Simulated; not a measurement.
# CH₂FNOSi: single points with varied inputs

How do the results and run time of CH₂FNOSi respond when the settings are drawn wide?

The runs use an electronic-structure code, Gaussian basis; the settings change from run to run.

**1. The molecule**

The geometry comes from an earlier relaxation with PBE0-D4 in a triple-zeta def2 set; it is a stationary point, not always the lowest conformer.

7 atoms, charge 0, spin multiplicity 1.

Atoms are counted from 1 here; the program's logs count them from 0.

Bond lengths: O1–C2 1.192 Å, C2–N3 1.380 Å, C2–Si4 1.849 Å, N3–Si4 1.714 Å, N3–H6 1.014 Å, Si4–F5 1.587 Å, Si4–H7 1.477 Å. Angles: O1–C2–N3 135.4°, O1–C2–Si4 162.4°, N3–C2–Si4 62.1°, C2–N3–Si4 72.5°, C2–N3–H6 129.7°, Si4–N3–H6 157.8°, C2–Si4–N3 45.4°, C2–Si4–F5 124.2°, C2–Si4–H7 129.1°, N3–Si4–F5 117.8°, N3–Si4–H7 119.6°, F5–Si4–H7 105.8°.

**2. RPBE/x2c-TZVPPall**

Options: multiplicity 3, coordinates scaled by 1.25.

The input, in.yaml:

```yaml
crystal:
  periodic: [false, false, false]
  atoms:
    - {symbol: O, position_ang: [0.176926, -2.308817, 1.678712]}
    - {symbol: C, position_ang: [0.124832, -1.128628, 0.770661]}
    - {symbol: N, position_ang: [-0.375154, 0.515124, 0.920036]}
    - {symbol: Si, position_ang: [0.294214, 0.226218, -1.094416]}
    - {symbol: F, position_ang: [-1.060594, 0.304229, -2.541119]}
    - {symbol: H, position_ang: [-0.835055, 1.132985, 1.926116]}
    - {symbol: H, position_ang: [1.751204, 1.173764, -1.717114]}
basis:
  gaussian: {orbitals: x2c-TZVPPall}
magnetization: {spin_polarized: true, initial_magnetization: 2}
hamiltonian: {xc: {name: RPBE}}
output: {forces: true}
```

Started as:

```bash
dft run in.yaml --threads 2 --pin off --events-out ev --progress --plain --max-ram 4352MiB
```

The log of the run:

```text
Functional definition: RPBE
  name "RPBE"
  cite "Hammer, Hansen & Nørskov, Phys. Rev. B 59, 7413 (1999) doi:10.1103/PhysRevB.59.7413"
  cite "Perdew, Burke & Ernzerhof, Phys. Rev. Lett. 77, 3865 (1996) doi:10.1103/PhysRevLett.77.3865"
  parameter kappa = 0.804
  parameter beta = 0.06672455060314922
  exchange = rpbe_x(kappa = kappa, mu = beta*pi^2/3)
  correlation = pbe_c(beta = beta)
1062 factors; their error is unknown
mean field evaluation 1: about -15205.9944 eV, gradient 5.3e1 eV
mean field evaluation 2: about -15030.1575 eV, gradient 1.8e2 eV
mean field evaluation 4: about -15196.5143 eV, gradient 6.8e1 eV
mean field evaluation 8: about -15217.3219 eV, gradient 3.1e-1 eV
mean field evaluation 16: about -15217.3246 eV, gradient 2.2e-5 eV
mean field evaluation 32: about -15212.8276 eV, gradient 1.1e1 eV
mean field -15217.32463030 eV, -559.2263654904 hartree, gradient 2.2e-5 eV, S^2 2.014835; 6 other end points of the search recorded, 0 dependent functions left out
the calculation of the forces begins
reference -15217.32466694 eV, -559.2263668371 hartree; 24, 22 occupied and 170, 172 virtual orbitals, 1062 factors
Total energy: -15217.32466694 eV, -559.2263668371 hartree
Relativity: scalar
Atom 0 at     0.176926    -2.308817     1.678712 Å, force    -0.485876     6.854241    -4.657334 eV/Å
Atom 1 at     0.124832    -1.128628     0.770661 Å, force    -1.012053    -2.326343     5.667982 eV/Å
Atom 2 at    -0.375154     0.515124     0.920036 Å, force     0.933824    -2.264314     0.305409 eV/Å
Atom 3 at     0.294214     0.226218    -1.094416 Å, force    -1.903079     0.555243    -1.210823 eV/Å
Atom 4 at    -1.060594     0.304229    -2.541119 Å, force     2.167451     0.212713     2.571483 eV/Å
Atom 5 at    -0.835055     1.132985     1.926116 Å, force     1.504278    -2.653932    -3.405064 eV/Å
Atom 6 at     1.751204     1.173764    -1.717114 Å, force    -1.204546    -0.377608     0.728346 eV/Å
Dipole moment:     0.237983     0.427514     0.409783 e Å
```

It took 9.5 s on 2 threads of Arm Neoverse V2, shared host.

Largest force 8.301 eV/Å, dipole 3.07 D, ⟨S²⟩ 2.015.

**3. wB97M-V/def2-TZVPP**

The input, in.yaml:

```yaml
crystal:
  periodic: [false, false, false]
  atoms:
    - {symbol: O, position_ang: [0.141541, -1.847054, 1.342969]}
    - {symbol: C, position_ang: [0.099865, -0.902902, 0.616529]}
    - {symbol: N, position_ang: [-0.300123, 0.412099, 0.736029]}
    - {symbol: Si, position_ang: [0.235371, 0.180974, -0.875533]}
    - {symbol: F, position_ang: [-0.848475, 0.243384, -2.032895]}
    - {symbol: H, position_ang: [-0.668044, 0.906388, 1.540893]}
    - {symbol: H, position_ang: [1.400963, 0.939011, -1.373691]}
basis:
  gaussian: {orbitals: def2-TZVPP}
hamiltonian: {xc: {name: wB97M-V}}
```

The command is unchanged.

The log of the run:

```text
Functional definition: wB97M-V
  name "wB97M-V"
  cite "Mardirossian & Head-Gordon, J. Chem. Phys. 144, 214110 (2016) doi:10.1063/1.4952647"
  cite "Becke, J. Chem. Phys. 107, 8554 (1997) doi:10.1063/1.475007"
  cite "Vydrov & Van Voorhis, J. Chem. Phys. 133, 244103 (2010) doi:10.1063/1.3521275"
  # Of w^i u^j: cxij and so on, Table III.
  parameter omega = 0.3/bohr
  parameter cx = 0.15
  parameter cx01 = 1.007
  parameter cx10 = 0.259
  parameter css00 = 0.443
  parameter css04 = -1.437
  parameter css10 = -4.535
  parameter css20 = -3.390
  parameter css43 = 4.278
  parameter cos00 = 1.000
  parameter cos10 = 1.358
  parameter cos20 = 2.924
  parameter cos21 = -8.812
  parameter cos60 = -1.390
  parameter cos61 = 9.142
  parameter b = 6.0
  parameter c = 0.01
  gx(w, u) = 1 - cx + cx01*u + cx10*w
  gss(w, u) = css00 + css04*u^4 + css10*w + css20*w^2 + css43*w^4*u^3
  gos(w, u) = cos00 + cos10*w + (cos20 + cos21*u)*w^2 + (cos60 + cos61*u)*w^6
  exchange = spin_sum(e_x_unif_sr(omega)*gx(b97_w, b97_u_x)) + cx*exact_x_sr(omega) + exact_x_lr(omega)
  correlation = spin_sum(e_c_pw_mod_same_spin*gss(b97_w, b97_u_same))
      + integral(e_c_pw_mod_opposite_spin*gos(b97_w_opposite, b97_u_opposite)) + vv10(b, c)
1051 factors; their error is unknown
217 factors; integrals over basis functions are off by at most 8.5e-6 eV
mean field evaluation 1: about -15196.7030 eV, gradient 6.0e1 eV
mean field evaluation 2: about -15195.3704 eV, gradient 6.9e1 eV
mean field evaluation 4: about -15202.9685 eV, gradient 3.9e0 eV
mean field evaluation 8: about -15203.0037 eV, gradient 8.3e-2 eV
mean field evaluation 16: about -15203.0188 eV, gradient 1.9e-4 eV
mean field -15203.01881149 eV, -558.7006363462 hartree, gradient 8.5e-5 eV, S^2 0.000000; 0 other end points of the search recorded, 0 dependent functions left out
reference -15203.01885310 eV, -558.7006378752 hartree; 23, 23 occupied and 171, 171 virtual orbitals, 1051 factors
Total energy: -15203.01885310 eV, -558.7006378752 hartree
```

It took 7.5 s on 2 threads of Arm Neoverse V2, shared host; peak memory 0.51 GiB.

**4. HSE06/def2-SVP**

This run has multiplicity 3, D3(BJ) with three-body dispersion.

in.yaml: that of step 3 with these lines changed.

```diff
@@ -11,3 +11,4 @@
 basis:
-  gaussian: {orbitals: def2-TZVPP}
-hamiltonian: {xc: {name: wB97M-V}}
+  gaussian: {orbitals: def2-SVP}
+magnetization: {spin_polarized: true, initial_magnetization: 2}
+hamiltonian: {xc: {name: HSE06}, dispersion: d3bjatm}
```

Launched as before.

The log of the run:

```text
Functional definition: HSE06
  name "HSE06"
  cite "Heyd, Scuseria & Ernzerhof, J. Chem. Phys. 118, 8207 (2003) doi:10.1063/1.1564060"
  cite "Krukau, Vydrov, Izmaylov & Scuseria, J. Chem. Phys. 125, 224106 (2006) doi:10.1063/1.2404663"
  cite "Heyd & Scuseria, J. Chem. Phys. 120, 7274 (2004) doi:10.1063/1.1668634"
  cite "Ernzerhof & Perdew, J. Chem. Phys. 109, 3313 (1998) doi:10.1063/1.476928"
  cite "Perdew, Burke & Ernzerhof, Phys. Rev. Lett. 77, 3865 (1996) doi:10.1103/PhysRevLett.77.3865"
  parent pbe
  parameter a = 0.25
  parameter omega = 0.11/bohr
  # The whole range is PBE's own exchange, as in plane waves. The composition of these papers is wPBEh.
  exchange = pbe_x - a*pbe_x_sr(omega) + a*exact_x_sr(omega)
  correlation = pbe_c
813 factors; integrals over basis functions are off by at most 9.6e-4 eV
77 factors; integrals over basis functions are off by at most 3.2e-7 eV
mean field evaluation 1: about -15171.0076 eV, gradient 4.0e1 eV
mean field evaluation 2: about -15149.3718 eV, gradient 7.6e1 eV
mean field evaluation 4: about -15177.4667 eV, gradient 8.8e0 eV
mean field evaluation 8: about -15177.7551 eV, gradient 5.8e-1 eV
mean field evaluation 16: about -15177.8939 eV, gradient 4.0e-2 eV
mean field evaluation 32: about -15177.8940 eV, gradient 4.4e-5 eV
mean field -15177.89404917 eV, -557.7773183608 hartree, gradient 1.9e-5 eV, S^2 2.009977; 5 other end points of the search recorded, 0 dependent functions left out
reference -15177.89407707 eV, -557.7773193863 hartree; 24, 22 occupied and 60, 62 virtual orbitals, 813 factors
Total energy: -15177.98136071 eV, -557.7805270008 hartree
```

It took 4.5 s on 2 threads of Arm Neoverse V2, shared host.

⟨S²⟩ 2.010.

**5. PBE0/cc-pVTZ**

Set apart from the defaults: charge +1, multiplicity 2, D4 dispersion.

in.yaml: that of step 4 with these lines changed.

```diff
@@ -11,4 +11,5 @@
 basis:
-  gaussian: {orbitals: def2-SVP}
-magnetization: {spin_polarized: true, initial_magnetization: 2}
-hamiltonian: {xc: {name: HSE06}, dispersion: d3bjatm}
+  gaussian: {orbitals: cc-pVTZ}
+total_charge: 1
+magnetization: {spin_polarized: true, initial_magnetization: 1}
+hamiltonian: {xc: {name: PBE0}, dispersion: d4}
```

Same command.

The log of the run:

```text
Functional definition: PBE0
  name "PBE0"
  cite "Adamo & Barone, J. Chem. Phys. 110, 6158 (1999) doi:10.1063/1.478522"
  cite "Perdew, Burke & Ernzerhof, Phys. Rev. Lett. 77, 3865 (1996) doi:10.1103/PhysRevLett.77.3865"
  parent pbe
  parameter a = 0.25
  parameter kappa = 0.804
  parameter beta = 0.06672455060314922
  exchange = (1 - a)*pbe_x(kappa = kappa, mu = beta*pi^2/3) + a*exact_x
  correlation = pbe_c(beta = beta)
1068 factors; their error is unknown
mean field evaluation 1: about -15171.4705 eV, gradient 6.3e1 eV
mean field evaluation 2: about -15145.4602 eV, gradient 1.0e2 eV
mean field evaluation 4: about -15183.8058 eV, gradient 1.5e1 eV
mean field evaluation 8: about -15184.6175 eV, gradient 2.1e-1 eV
mean field evaluation 16: about -15184.6481 eV, gradient 1.7e-3 eV
mean field -15184.64809116 eV, -558.0255248259 hartree, gradient 2.1e-5 eV, S^2 0.758591; 0 other end points of the search recorded, 0 dependent functions left out
reference -15184.64811418 eV, -558.0255256718 hartree; 23, 22 occupied and 159, 160 virtual orbitals, 1068 factors
Total energy: -15184.75045320 eV, -558.0292865615 hartree
```

Wall time 4.4 s (2 threads of Arm Neoverse V2, shared host); peak memory 0.46 GiB.

⟨S²⟩ 0.759.

**6. SPW92/def2-TZVPD**

in.yaml: that of step 5 with these lines changed.

```diff
@@ -11,5 +11,3 @@
 basis:
-  gaussian: {orbitals: cc-pVTZ}
-total_charge: 1
-magnetization: {spin_polarized: true, initial_magnetization: 1}
-hamiltonian: {xc: {name: PBE0}, dispersion: d4}
+  gaussian: {orbitals: def2-TZVPD}
+hamiltonian: {xc: {name: SPW92}}
```

The command is unchanged.

The log of the run:

```text
Functional definition: SPW92
  name "SPW92"
  cite "Dirac, Proc. Camb. Phil. Soc. 26, 376 (1930) doi:10.1017/S0305004100016108"
  cite "Slater, Phys. Rev. 81, 385 (1951) doi:10.1103/PhysRev.81.385"
  cite "Perdew & Wang, Phys. Rev. B 45, 13244 (1992) doi:10.1103/PhysRevB.45.13244"
  exchange = slater_x
  correlation = pw_c
1111 factors; their error is unknown
mean field evaluation 1: about -15109.4314 eV, gradient 7.9e1 eV
mean field evaluation 2: about -15033.4813 eV, gradient 1.9e2 eV
mean field evaluation 4: about -15119.0149 eV, gradient 3.5e1 eV
mean field evaluation 8: about -15121.0353 eV, gradient 2.9e-1 eV
mean field evaluation 16: about -15121.0270 eV, gradient 2.1e-4 eV
mean field -15121.02698539 eV, -555.6874923127 hartree, gradient 3.6e-5 eV, S^2 0.000000; 0 other end points of the search recorded, 0 dependent functions left out
reference -15121.02704215 eV, -555.6874943989 hartree; 23, 23 occupied and 192, 192 virtual orbitals, 1111 factors
Total energy: -15121.02704215 eV, -555.6874943989 hartree
```

Wall time 1.4 s (2 threads of Arm Neoverse V2, shared host).

[end of part 1 of 2]
